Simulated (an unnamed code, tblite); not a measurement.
# Cl5H2SZn (-3): one state, many levels

Aim: run the singlet of Cl5H2SZn (-3) at one geometry on many levels, and compare frontier levels, spin and run time.

The runs use the unnamed code, Gaussian basis; as each input shows.

Plan: GFN1-xTB, GFN2-xTB, PBE-D4/def2-TZVPD, r2SCAN-D4/def2-TZVPD, LDA/def2-TZVPD, B2PLYP/def2-TZVPD, B97M-V/def2-TZVPD, LC-ωPBE(0.10)/def2-SVPD, LC-ωPBE(0.15)/def2-SVPD, LC-ωPBE(0.20)/def2-SVPD, LC-ωPBE(0.30)/def2-SVPD, PBE-D4/def2-SVPD, PBE0-D4/def2-SVPD, HF/6-31G, B3LYP-D4/6-31G, MP2/def2-SVPD, RPA/def2-SVPD.

18 further runs of the same task are left out: 3 that didn't finish, 15 set aside as unsound or not needed.

### 1 The geometry

The singlet was relaxed beforehand with PBE-D4/def2-SVPD.

9 atoms, charge -3, spin multiplicity 1.

Bond lengths: Zn1–Cl5 2.443 Å, Zn1–Cl6 2.654 Å, Zn1–Cl7 2.649 Å, Zn1–Cl8 2.485 Å, Zn1–Cl9 2.481 Å, S2–H3 1.406 Å, S2–H4 1.405 Å. Angles: Cl5–Zn1–Cl6 89.3°, Cl5–Zn1–Cl7 89.4°, Cl5–Zn1–Cl8 124.9°, Cl5–Zn1–Cl9 124.7°, Cl6–Zn1–Cl7 178.7°, Cl6–Zn1–Cl8 90.3°, Cl6–Zn1–Cl9 90.4°, Cl7–Zn1–Cl8 90.4°, Cl7–Zn1–Cl9 90.4°, Cl8–Zn1–Cl9 110.4°, H3–S2–H4 87.6°.

The ion is computed in the gas phase, without counter-ions or solvent.

PBE0-D4/def2-TZVPD was run before; its log isn't repeated, and its numbers join the tables.

### 2 GFN1-xTB

Tight binding, by tblite at 300 K electronic temperature and without a spin-polarisation term:

```python
tblite.interface.Calculator('GFN1-xTB', numbers, positions, charge=-3, uhf=0).singlepoint()
```

Energy -748.4266 eV, HOMO -0.78 eV, LUMO 3.22 eV.

### 3 GFN2-xTB

Tight binding, by tblite at 300 K electronic temperature and without a spin-polarisation term:

```python
tblite.interface.Calculator('GFN2-xTB', numbers, positions, charge=-3, uhf=0).singlepoint()
```

Energy -767.7942 eV, HOMO -0.31 eV, LUMO 3.65 eV.

### 4 PBE-D4/def2-TZVPD

start.molden holds the orbitals of an earlier run on this state, given as this run's starting guess.

Input file in.yaml:

```yaml
crystal:
  periodic: [false, false, false]
  atoms:
    - {symbol: Zn, position_ang: [0.096097, 0.003000, -1.253165]}
    - {symbol: S, position_ang: [-0.242659, -0.009485, 3.069995]}
    - {symbol: H, position_ang: [-0.156702, 0.967192, 2.062552]}
    - {symbol: H, position_ang: [-0.161631, -0.978711, 2.055860]}
    - {symbol: Cl, position_ang: [0.259794, 0.006922, -3.690425]}
    - {symbol: Cl, position_ang: [2.745958, -0.001388, -1.107192]}
    - {symbol: Cl, position_ang: [-2.545183, 0.011719, -1.460563]}
    - {symbol: Cl, position_ang: [0.006579, 2.038831, 0.168882]}
    - {symbol: Cl, position_ang: [-0.002243, -2.038071, 0.154046]}
basis:
  gaussian: {orbitals: def2-TZVPD, initial_orbitals: start.molden}
total_charge: -3
hamiltonian: {xc: pbe, dispersion: d4}
scf: {omitted_lower_state_checks: [starts]}
output: {orbitals: {seedname: orbitals}}
```

The run is started by

```
$ dft run in.yaml --threads 4 --pin off --events-out ev --progress --plain --max-ram 4787MiB
```

What it wrote:

```text
Functional definition: PBE
  name "PBE"
  cite "Perdew, Burke & Ernzerhof, Phys. Rev. Lett. 77, 3865 (1996) doi:10.1103/PhysRevLett.77.3865"
  parent pbe
  parameter kappa = 0.804
  parameter beta = 0.06672455060314922
  exchange = pbe_x(kappa = kappa, mu = beta*pi^2/3)
  correlation = pbe_c(beta = beta)
these checks for a lower state are left out or cut short: starts
2259 factors; their error is unknown
mean field evaluation 1: about -121869.4352 eV, gradient 2.1e1 eV
mean field evaluation 2: about -121869.6995 eV, gradient 4.3e-1 eV
mean field evaluation 4: about -121869.6498 eV, gradient 9.2e-2 eV
mean field -121869.64986304 eV, -4478.6270262513 hartree, gradient 5.4e-5 eV, S^2 0.000000; 0 other end points of the search recorded, 0 dependent functions left out
reference -121869.64991255 eV, -4478.6270280707 hartree; 68, 68 occupied and 277, 277 virtual orbitals, 2259 factors
Total energy: -121870.08851770 eV, -4478.6431465125 hartree
Checks for a lower state left out: starts
```

It took 7 s on 4 threads of Intel Xeon at 2.70GHz, shared host; peak memory 0.94 GiB.

HOMO 4.84 eV, LUMO 7.04 eV. Doubts: highest occupied level lies above zero.

### 5 r2SCAN-D4/def2-TZVPD

Edit in.yaml of step 4 so:

```diff
@@ -15,3 +15,3 @@
 total_charge: -3
-hamiltonian: {xc: pbe, dispersion: d4}
+hamiltonian: {xc: r2scan, dispersion: d4}
 scf: {omitted_lower_state_checks: [starts]}
```

Same command.

What it wrote:

```text
Functional definition: r2SCAN
  name "r2SCAN"
  cite "Furness, Kaplan, Ning, Perdew & Sun, J. Phys. Chem. Lett. 11, 8208 (2020) doi:10.1021/acs.jpclett.0c02405"
  cite "Furness, Kaplan, Ning, Perdew & Sun, J. Phys. Chem. Lett. 11, 9248 (2020) doi:10.1021/acs.jpclett.0c03077"
  parent r2scan
  parameter k0 = 0.174
  parameter k1 = 0.065
  parameter a1 = 4.9479
  exchange = r2scan_x(k0 = k0, k1 = k1, a1 = a1)
  correlation = r2scan_c
these checks for a lower state are left out or cut short: starts
2259 factors; their error is unknown
mean field evaluation 1: about -121902.2146 eV, gradient 1.5e1 eV
mean field evaluation 2: about -121902.2739 eV, gradient 1.3e-1 eV
mean field evaluation 4: about -121902.2123 eV, gradient 2.6e-4 eV
mean field -121902.21225187 eV, -4479.8236719689 hartree, gradient 1.7e-5 eV, S^2 0.000000; 0 other end points of the search recorded, 0 dependent functions left out
reference -121902.21227036 eV, -4479.8236726485 hartree; 68, 68 occupied and 277, 277 virtual orbitals, 2259 factors
Total energy: -121902.33428243 eV, -4479.8281565095 hartree
Checks for a lower state left out: starts
```

Wall time 14 s (4 threads of Intel Xeon at 2.70GHz, shared host); peak memory 0.98 GiB.

Report: HOMO 4.61 eV, LUMO 7.65 eV. Doubts: highest occupied level lies above zero.

### 6 LDA/def2-TZVPD

Edit in.yaml of step 5 so:

```diff
@@ -15,4 +15,4 @@
 total_charge: -3
-hamiltonian: {xc: r2scan, dispersion: d4}
+hamiltonian: {xc: lda}
 scf: {omitted_lower_state_checks: [starts]}
-output: {orbitals: {seedname: orbitals}}
+output: {forces: true, orbitals: {seedname: orbitals}}
```

Same command.

What it wrote (excerpt; [...] marks lines left out):

```text
Functional definition: SPW92
  name "SPW92"
  cite "Dirac, Proc. Camb. Phil. Soc. 26, 376 (1930) doi:10.1017/S0305004100016108"
  cite "Slater, Phys. Rev. 81, 385 (1951) doi:10.1103/PhysRev.81.385"
  cite "Perdew & Wang, Phys. Rev. B 45, 13244 (1992) doi:10.1103/PhysRevB.45.13244"
[...]
2259 factors; their error is unknown
[...]
mean field -121588.72906206 eV, -4468.3033772301 hartree, gradient 8.2e-6 eV, S^2 0.000000; 0 other end points of the search recorded, 0 dependent functions left out
[...]
reference -121588.72911056 eV, -4468.3033790124 hartree; 68, 68 occupied and 277, 277 virtual orbitals, 2259 factors
Total energy: -121588.72911056 eV, -4468.3033790124 hartree
Atom 0 at     0.096097     0.003000    -1.253165 Å, force    -0.002077     0.002046    -0.012400 eV/Å
Atom 1 at    -0.242659    -0.009485     3.069995 Å, force     0.007903     0.006289    -0.071999 eV/Å
Atom 2 at    -0.156702     0.967192     2.062552 Å, force     0.007035    -0.010846    -0.090384 eV/Å
Atom 3 at    -0.161631    -0.978711     2.055860 Å, force     0.007885     0.006285    -0.094362 eV/Å
Atom 4 at     0.259794     0.006922    -3.690425 Å, force    -0.033763    -0.000505     0.520046 eV/Å
Atom 5 at     2.745958    -0.001388    -1.107192 Å, force    -0.355523     0.001051    -0.032611 eV/Å
Atom 6 at    -2.545183     0.011719    -1.460563 Å, force     0.358675    -0.000872     0.014615 eV/Å
Atom 7 at     0.006579     2.038831     0.168882 Å, force     0.004202    -0.435430    -0.118178 eV/Å
Atom 8 at    -0.002243    -2.038071     0.154046 Å, force     0.005663     0.431982    -0.114728 eV/Å
Dipole moment:    -0.033856    -0.003544     0.377074 e Å
Checks for a lower state left out: starts
```

Run time: 7.5 s. Hardware: 4 threads of Intel Xeon at 2.70GHz, shared host; peak memory 0.93 GiB.

Report: HOMO 4.68 eV, LUMO 7.09 eV. Doubts: highest occupied level lies above zero.

### 7 B2PLYP/def2-TZVPD

Edit in.yaml of step 6 so:

```diff
@@ -15,4 +15,4 @@
 total_charge: -3
-hamiltonian: {xc: lda}
+hamiltonian: {xc: {name: B2PLYP}}
+correlation: {frozen_orbitals: {Cl: 5, H: 0, S: 5, Zn: 9}}
 scf: {omitted_lower_state_checks: [starts]}
-output: {forces: true, orbitals: {seedname: orbitals}}
```

The command is unchanged.

What it wrote (excerpt; [...] marks lines left out):

```text
Functional definition: B2PLYP
  name "B2PLYP"
  cite "Grimme, J. Chem. Phys. 124, 034108 (2006) doi:10.1063/1.2148954"
  cite "Becke, Phys. Rev. A 38, 3098 (1988) doi:10.1103/PhysRevA.38.3098"
  cite "Lee, Yang & Parr, Phys. Rev. B 37, 785 (1988) doi:10.1103/PhysRevB.37.785"
[...]
2180 factors; integrals over basis functions are off by at most 1.2e-3 eV
[...]
mean field -121863.54786671 eV, -4478.4027820222 hartree, gradient 7.6e-6 eV, S^2 0.000000; 0 other end points of the search recorded, 0 dependent functions left out
39 core orbitals not correlated: weight in the atoms' cores, before any rotation towards them, 1.000 or more for the frozen orbitals, at most 0.000 for the correlated occupied ones
reference -121863.54804317 eV, -4478.4027885070 hartree; 29, 29 occupied and 277, 277 virtual orbitals, 2180 factors
second order -52.85965405 eV of doubles, -0.00000000 eV of singles
Total energy: -121877.82014977 eV, -4478.9272787503 hartree
Checks for a lower state left out: starts
```

Wall time 21 s (4 threads of Intel Xeon at 2.70GHz, shared host); peak memory 1.6 GiB.

### 8 B97M-V/def2-TZVPD

Edit in.yaml of step 7 so:

```diff
@@ -15,4 +15,4 @@
 total_charge: -3
-hamiltonian: {xc: {name: B2PLYP}}
-correlation: {frozen_orbitals: {Cl: 5, H: 0, S: 5, Zn: 9}}
+hamiltonian: {xc: {name: B97M-V}}
 scf: {omitted_lower_state_checks: [starts]}
+output: {orbitals: {seedname: orbitals}}
```

The command is unchanged.

What it wrote (excerpt; [...] marks lines left out):

```text
Functional definition: B97M-V
  name "B97M-V"
  cite "Mardirossian & Head-Gordon, J. Chem. Phys. 142, 074111 (2015) doi:10.1063/1.4907719"
  cite "Becke, J. Chem. Phys. 107, 8554 (1997) doi:10.1063/1.475007"
  cite "Vydrov & Van Voorhis, J. Chem. Phys. 133, 244103 (2010) doi:10.1063/1.3521275"
  # Of w^i u^j: cxij and so on, Table III.
[...]
  gx(w, u) = cx00 + cx01*u + cx02*u^2 + (cx10 + cx11*u)*w
  gss(w, u) = css00 + css02*u^2 + css10*w + (css32*w^3 + css42*w^4)*u^2
  gos(w, u) = cos00 + cos01*u + cos03*u^3 + cos10*w + cos32*w^3*u^2
[...]
      + integral(e_c_pw_mod_opposite_spin*gos(b97_w_opposite, b97_u_opposite)) + vv10(b, c)
[...]
2259 factors; their error is unknown
[...]
mean field -121878.81681129 eV, -4478.9639053856 hartree, gradient 1.9e-5 eV, S^2 0.000000; 0 other end points of the search recorded, 0 dependent functions left out
reference -121878.81689025 eV, -4478.9639082874 hartree; 68, 68 occupied and 277, 277 virtual orbitals, 2259 factors
Total energy: -121878.81689025 eV, -4478.9639082874 hartree
Checks for a lower state left out: starts
```

Wall time 19 s (4 threads of Intel Xeon at 2.70GHz, shared host); peak memory 1.1 GiB.

From the report: HOMO 4.49 eV, LUMO 7.00 eV. Doubts: highest occupied level lies above zero.

### 9 LC-ωPBE(0.10)/def2-SVPD

Edit in.yaml of step 8 so:

```diff
@@ -13,5 +13,5 @@
 basis:
-  gaussian: {orbitals: def2-TZVPD, initial_orbitals: start.molden}
+  gaussian: {orbitals: def2-SVPD, initial_orbitals: start.molden}
 total_charge: -3
-hamiltonian: {xc: {name: B97M-V}}
+hamiltonian: {xc: {name: LC-wPBE, parameters: {omega: 0.1/bohr}}}
 scf: {omitted_lower_state_checks: [starts]}
```

Launched as before.

What it wrote (excerpt; [...] marks lines left out):

```text
Functional definition: LC-wPBE
  name "LC-wPBE"
  cite "Vydrov & Scuseria, J. Chem. Phys. 125, 234109 (2006) doi:10.1063/1.2409292"
  cite "Heyd & Scuseria, J. Chem. Phys. 120, 7274 (2004) doi:10.1063/1.1668634"
  cite "Ernzerhof & Perdew, J. Chem. Phys. 109, 3313 (1998) doi:10.1063/1.476928"
  cite "Perdew, Burke & Ernzerhof, Phys. Rev. Lett. 77, 3865 (1996) doi:10.1103/PhysRevLett.77.3865"
  parent pbe
[...]
  with omega = 0.1/bohr from the input
[...]
2157 factors; their error is unknown
169 factors; integrals over basis functions are off by at most 2.8e-6 eV
[...]
mean field -121844.07779653 eV, -4477.6872701404 hartree, gradient 1.0e-5 eV, S^2 0.000000; 0 other end points of the search recorded, 0 dependent functions left out
reference -121844.07779662 eV, -4477.6872701435 hartree; 68, 68 occupied and 144, 144 virtual orbitals, 2157 factors
Total energy: -121844.07779662 eV, -4477.6872701435 hartree
Checks for a lower state left out: starts
```

It took 4.8 s on 4 threads of Intel Xeon at 2.70GHz, shared host.

HOMO 3.39 eV, LUMO 9.10 eV. Doubts: highest occupied level lies above zero.

### 10 LC-ωPBE(0.15)/def2-SVPD

Edit in.yaml of step 9 so:

```diff
@@ -15,3 +15,3 @@
 total_charge: -3
-hamiltonian: {xc: {name: LC-wPBE, parameters: {omega: 0.1/bohr}}}
+hamiltonian: {xc: {name: LC-wPBE, parameters: {omega: 0.15/bohr}}}
 scf: {omitted_lower_state_checks: [starts]}
```

Launched as before.

What it wrote (excerpt; [...] marks lines left out):

```text
Functional definition: LC-wPBE
  name "LC-wPBE"
  cite "Vydrov & Scuseria, J. Chem. Phys. 125, 234109 (2006) doi:10.1063/1.2409292"
  cite "Heyd & Scuseria, J. Chem. Phys. 120, 7274 (2004) doi:10.1063/1.1668634"
  cite "Ernzerhof & Perdew, J. Chem. Phys. 109, 3313 (1998) doi:10.1063/1.476928"
  cite "Perdew, Burke & Ernzerhof, Phys. Rev. Lett. 77, 3865 (1996) doi:10.1103/PhysRevLett.77.3865"
  parent pbe
[...]
  with omega = 0.15/bohr from the input
[...]
2157 factors; their error is unknown
234 factors; integrals over basis functions are off by at most 3.0e-6 eV
[...]
mean field -121844.88228587 eV, -4477.7168345780 hartree, gradient 1.6e-5 eV, S^2 0.000000; 0 other end points of the search recorded, 0 dependent functions left out
reference -121844.88228590 eV, -4477.7168345793 hartree; 68, 68 occupied and 144, 144 virtual orbitals, 2157 factors
Total energy: -121844.88228590 eV, -4477.7168345793 hartree
Checks for a lower state left out: starts
```

Wall time 3.9 s (4 threads of Intel Xeon at 2.70GHz, shared host).

Report: HOMO 2.78 eV, LUMO 9.39 eV. Doubts: highest occupied level lies above zero.

(Part 1 of 2 ends here.)
